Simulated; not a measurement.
# ZrGe (singlet): from Hartree-Fock to the top rungs, def2-TZVPP, part 2 of 2

Gaussian basis; def2-TZVPP, core rule «outside noble gas», up to 18 orbitals frozen. The steps go on from the part before.

### 5 CCSDT(Q) on RHF

in.yaml

```yaml
crystal:
  periodic: [false, false, false]
  atoms:
    - {symbol: Zr, position_ang: [0.000000, 0.000000, 0.000000]}
    - {symbol: Ge, position_ang: [0.000000, 0.000000, 2.378252]}
basis:
  gaussian: {orbitals: def2-TZVPP}
magnetization: {spin_polarized: false}
correlation: {method: ccsdt_q, electrons: outside_noble_gas}
```

The run is started by

```bash
$ dft run in.yaml --threads 1 --pin off --events-out ev --progress --plain --max-ram 2393MiB
```

The log of the run:

```text
Functional definition: HF
  name "HF"
  cite "Fock, Z. Phys. 61, 126 (1930) doi:10.1007/BF01340294"
  parent pbe
  exchange = exact_x
  correlation = 0
1242 factors; integrals over basis functions are off by at most 1.9e-7 eV
mean field evaluation 1: about -57729.7719 eV, gradient 3.2e1 eV
mean field evaluation 2: about -57729.9210 eV, gradient 3.2e1 eV
mean field evaluation 4: about -57734.7172 eV, gradient 6.6e0 eV
mean field evaluation 8: about -57735.0387 eV, gradient 8.7e-1 eV
mean field evaluation 16: about -57735.0775 eV, gradient 1.1e-6 eV
mean field evaluation 32: about -57720.3347 eV, gradient 3.1e1 eV
mean field evaluation 64: about -57735.0775 eV, gradient 4.0e-6 eV
mean field evaluation 96: about -57734.6835 eV, gradient 9.8e-1 eV
mean field evaluation 128: about -57734.9239 eV, gradient 9.2e-1 eV
mean field evaluation 160: about -57734.7577 eV, gradient 2.3e0 eV
mean field evaluation 192: about -57734.6429 eV, gradient 6.0e-1 eV
mean field evaluation 224: about -57731.2660 eV, gradient 1.8e1 eV
mean field evaluation 256: about -57732.4842 eV, gradient 9.3e0 eV
mean field evaluation 288: about -57720.3670 eV, gradient 3.2e1 eV
mean field evaluation 320: about -57725.8362 eV, gradient 2.6e1 eV
mean field evaluation 352: about -57732.4893 eV, gradient 1.4e-1 eV
mean field evaluation 384: about -57723.5878 eV, gradient 2.4e1 eV
mean field evaluation 416: about -57733.5069 eV, gradient 9.7e-1 eV
mean field evaluation 448: about -57733.1482 eV, gradient 2.5e0 eV
mean field evaluation 480: about -57727.0439 eV, gradient 5.7e0 eV
mean field evaluation 512: about -57726.9092 eV, gradient 1.9e-3 eV
mean field evaluation 544: about -57730.4434 eV, gradient 6.6e-1 eV
mean field evaluation 576: about -57733.3637 eV, gradient 3.3e0 eV
mean field evaluation 608: about -57733.5318 eV, gradient 2.9e-1 eV
mean field evaluation 640: about -57731.6516 eV, gradient 6.9e0 eV
mean field evaluation 672: about -57728.4044 eV, gradient 1.5e1 eV
mean field evaluation 704: about -57734.6441 eV, gradient 3.0e-1 eV
mean field evaluation 736: about -57733.6890 eV, gradient 4.9e0 eV
mean field evaluation 768: about -57733.1085 eV, gradient 6.8e0 eV
mean field evaluation 800: about -57733.1105 eV, gradient 6.8e0 eV
mean field evaluation 832: about -57733.3505 eV, gradient 9.3e-1 eV
mean field evaluation 864: about -57733.1131 eV, gradient 6.8e0 eV
mean field evaluation 896: about -57733.2239 eV, gradient 6.3e-3 eV
mean field evaluation 928: about -57732.4893 eV, gradient 3.3e-2 eV
mean field evaluation 960: about -57731.6804 eV, gradient 4.7e-2 eV
mean field evaluation 992: about -57731.3917 eV, gradient 1.4e-1 eV
mean field evaluation 1024: about -57733.3786 eV, gradient 1.6e0 eV
mean field evaluation 1056: about -57724.8280 eV, gradient 2.6e1 eV
mean field evaluation 1088: about -57732.7776 eV, gradient 9.4e0 eV
mean field evaluation 1120: about -57730.4557 eV, gradient 2.9e0 eV
mean field evaluation 1152: about -57731.0415 eV, gradient 1.7e0 eV
mean field evaluation 1184: about -57726.4399 eV, gradient 2.0e1 eV
mean field evaluation 1216: about -57733.2239 eV, gradient 4.3e-2 eV
mean field evaluation 1248: about -57731.6804 eV, gradient 1.6e-2 eV
mean field evaluation 1280: about -57735.0617 eV, gradient 5.7e-1 eV
mean field evaluation 1312: about -57731.6804 eV, gradient 8.4e-3 eV
mean field evaluation 1344: about -57732.4640 eV, gradient 9.6e-1 eV
mean field evaluation 1376: about -57732.4881 eV, gradient 3.4e-1 eV
mean field evaluation 1408: about -57733.4222 eV, gradient 9.7e-1 eV
mean field evaluation 1440: about -57733.1600 eV, gradient 6.8e0 eV
mean field -57735.07746061 eV, -2121.7249624363 hartree, gradient 5.7e-6 eV, S^2 0.000000; 20 other end points of the search recorded, 0 dependent functions left out; unrestricted orbitals would lower it
mean field evaluation 1472: about -57736.9471 eV, gradient 4.7e-2 eV
determinant -57735.07746061 eV, -2121.7249624363 hartree, with singles and doubles -57741.35830414 eV, -2121.9557791788 hartree
determinant -57734.64881625 eV, -2121.7092100466 hartree, with singles and doubles -57740.26664045 eV, -2121.9156612782 hartree
determinant -57733.50701499 eV, -2121.6672496242 hartree, with singles and doubles -57739.74781506 eV, -2121.8965947966 hartree
determinant -57733.22393306 eV, -2121.6568465554 hartree, with singles and doubles -57738.66123527 eV, -2121.8566637258 hartree
determinant -57732.48931578 eV, -2121.6298498681 hartree, with singles and doubles -57738.21144284 eV, -2121.8401341589 hartree
determinant -57731.68041820 eV, -2121.6001234305 hartree, with singles and doubles -57737.09913813 eV, -2121.7992577150 hartree
determinant -57731.39300818 eV, -2121.5895613071 hartree, with singles and doubles -57736.57186778 eV, -2121.7798808869 hartree
mean field evaluation 1504: about -57736.7947 eV, gradient 5.7e-1 eV
mean field evaluation 1536: about -57736.1024 eV, gradient 3.5e-1 eV
mean field evaluation 1568: about -57735.5599 eV, gradient 1.3e0 eV
mean field evaluation 1600: about -57736.6439 eV, gradient 7.2e-1 eV
mean field evaluation 1632: about -57734.7518 eV, gradient 2.5e-1 eV
mean field evaluation 1664: about -57734.7365 eV, gradient 3.7e0 eV
mean field evaluation 1696: about -57735.0775 eV, gradient 6.7e-3 eV
mean field evaluation 1728: about -57736.9472 eV, gradient 1.5e-1 eV
mean field evaluation 1760: about -57736.7890 eV, gradient 2.2e0 eV
mean field evaluation 1792: about -57736.9080 eV, gradient 3.5e-1 eV
mean field evaluation 1824: about -57733.5199 eV, gradient 1.0e1 eV
mean field evaluation 1856: about -57736.6443 eV, gradient 2.0e0 eV
mean field evaluation 1888: about -57736.8219 eV, gradient 6.2e-1 eV
unrestricted determinant -57736.94743511 eV, -2121.7936827317 hartree, S^2 2.4812
18 core orbitals not correlated: weight in the atoms' cores, before any rotation towards them, 0.998 or more for the frozen orbitals, at most 0.001 for the correlated occupied ones
reference -57735.07746061 eV, -2121.7249624363 hartree; 4, 4 occupied and 82, 82 virtual orbitals, 1242 factors
second order -6.40259753 eV of doubles, -0.00000000 eV of singles
cycle   1  -5.57196756 eV  change    8.3e-1 eV  update   2.2e-1
cycle   2  -6.32246567 eV  change   -7.5e-1 eV  update   1.7e-1
cycle   3  -6.72507694 eV  change   -4.0e-1 eV  update   4.9e-2
cycle   4  -6.80388439 eV  change   -7.9e-2 eV  update   2.9e-2
cycle   5  -6.75498225 eV  change    4.9e-2 eV  update   1.6e-2
cycle   6  -6.78533623 eV  change   -3.0e-2 eV  update   1.1e-2
cycle   7  -6.81132620 eV  change   -2.6e-2 eV  update   6.9e-3
cycle   8  -6.81628175 eV  change   -5.0e-3 eV  update   4.0e-3
cycle   9  -6.81831105 eV  change   -2.0e-3 eV  update   2.5e-3
cycle  10  -6.81867077 eV  change   -3.6e-4 eV  update   1.5e-3
cycle  11  -6.81939378 eV  change   -7.2e-4 eV  update   1.0e-3
cycle  12  -6.81754241 eV  change    1.9e-3 eV  update   7.4e-4
cycle  13  -6.81796770 eV  change   -4.3e-4 eV  update   4.5e-4
cycle  14  -6.81828576 eV  change   -3.2e-4 eV  update   2.8e-4
cycle  15  -6.81817099 eV  change    1.1e-4 eV  update   2.0e-4
cycle  16  -6.81826217 eV  change   -9.1e-5 eV  update   1.2e-4
cycle  17  -6.81828647 eV  change   -2.4e-5 eV  update   6.7e-5
cycle  18  -6.81822151 eV  change    6.5e-5 eV  update   4.3e-5
cycle  19  -6.81823285 eV  change   -1.1e-5 eV  update   2.8e-5
cycle  20  -6.81825310 eV  change   -2.0e-5 eV  update   1.8e-5
cycle  21  -6.81826430 eV  change   -1.1e-5 eV  update   1.2e-5
cycle  22  -6.81829295 eV  change   -2.9e-5 eV  update   7.6e-6
cycle  23  -6.81829953 eV  change   -6.6e-6 eV  update   4.7e-6
cycle  24  -6.81829475 eV  change    4.8e-6 eV  update   3.4e-6
cycle  25  -6.81829576 eV  change   -1.0e-6 eV  update   2.4e-6
cycle  26  -6.81829413 eV  change    1.6e-6 eV  update   1.8e-6
cycle  27  -6.81829377 eV  change    3.6e-7 eV  update   1.2e-6
cycle  28  -6.81829579 eV  change   -2.0e-6 eV  update   8.2e-7
cycle  29  -6.81829594 eV  change   -1.6e-7 eV  update   4.6e-7
perturbative correction -0.13005070 eV, -0.0047792751 hartree
Total energy: -57742.02580725 eV, -2121.9803094657 hartree
```

Wall time 3.2 min (1 thread of Arm Neoverse V2, shared host); peak memory 0.82 GiB.

From the report: correlation -6.9483 eV; T1 0.037; largest double amplitude 0.24.

### 6 All levels against the top one

No level here is safe as a reference; RCCSDT(Q) serves as a yardstick only. Rows without a time come out of other runs: HF, MP2 and CCSD of CCSD(T), CCSDT of CCSDT(Q).

Differences are taken before rounding.

```
   method  energy from the lowest RHF (kcal/mol)  from RCCSDT(Q) (kcal/mol)     time
      RHF                                   0.00                    +160.23         
     RMP2                                -147.65                     +12.59         
     UMP2                                -115.82                     +44.42         
    RCCSD                                -142.30                     +17.93         
    UCCSD                                -142.11                     +18.12         
 RCCSD(T)                                -157.09                      +3.14     70 s
 UCCSD(T)                                -151.85                      +8.39  4.8 min
   RCCSDT                                -157.23                      +3.00         
RCCSDT(Q)                                -160.23                          0  3.2 min
```

Left out of the table: UHF (another determinant or state than the rows shown).


With the free atoms at the same levels and basis (separate runs), the atomisation energy is 2.350 eV at RCCSDT(Q), 2.262 eV at RCCSD(T), 2.035 eV at UCCSD(T), -1.105 eV at RHF.

### 7 What came out

The summary covers parts 1 to 2.

| quantity | value |
| --- | --- |
| RCCSDT(Q) below the RHF energy | -6.9484 eV |
| RMP2 from RCCSDT(Q) | +12.59 kcal/mol |
| UMP2 from RCCSDT(Q) | +44.42 kcal/mol |
| RCCSD from RCCSDT(Q) | +17.93 kcal/mol |
| RCCSD(T) from RCCSDT(Q) | +3.14 kcal/mol |
| UCCSD(T) from RCCSDT(Q) | +8.39 kcal/mol |
| T1 diagnostic | 0.042 |

RCCSD(T) misses by +3.14 kcal/mol, 2.0 % of the correlation energy. CCSD(T) misses by +3.14 kcal/mol on the restricted determinant and by +8.39 kcal/mol on the unrestricted one; the two need not hold the same state or core. Coupled cluster took another determinant than the lowest Hartree-Fock one. Warnings: restricted reference is unstable; spin contamination; coupled cluster took another determinant than the lowest; large T1 diagnostic.
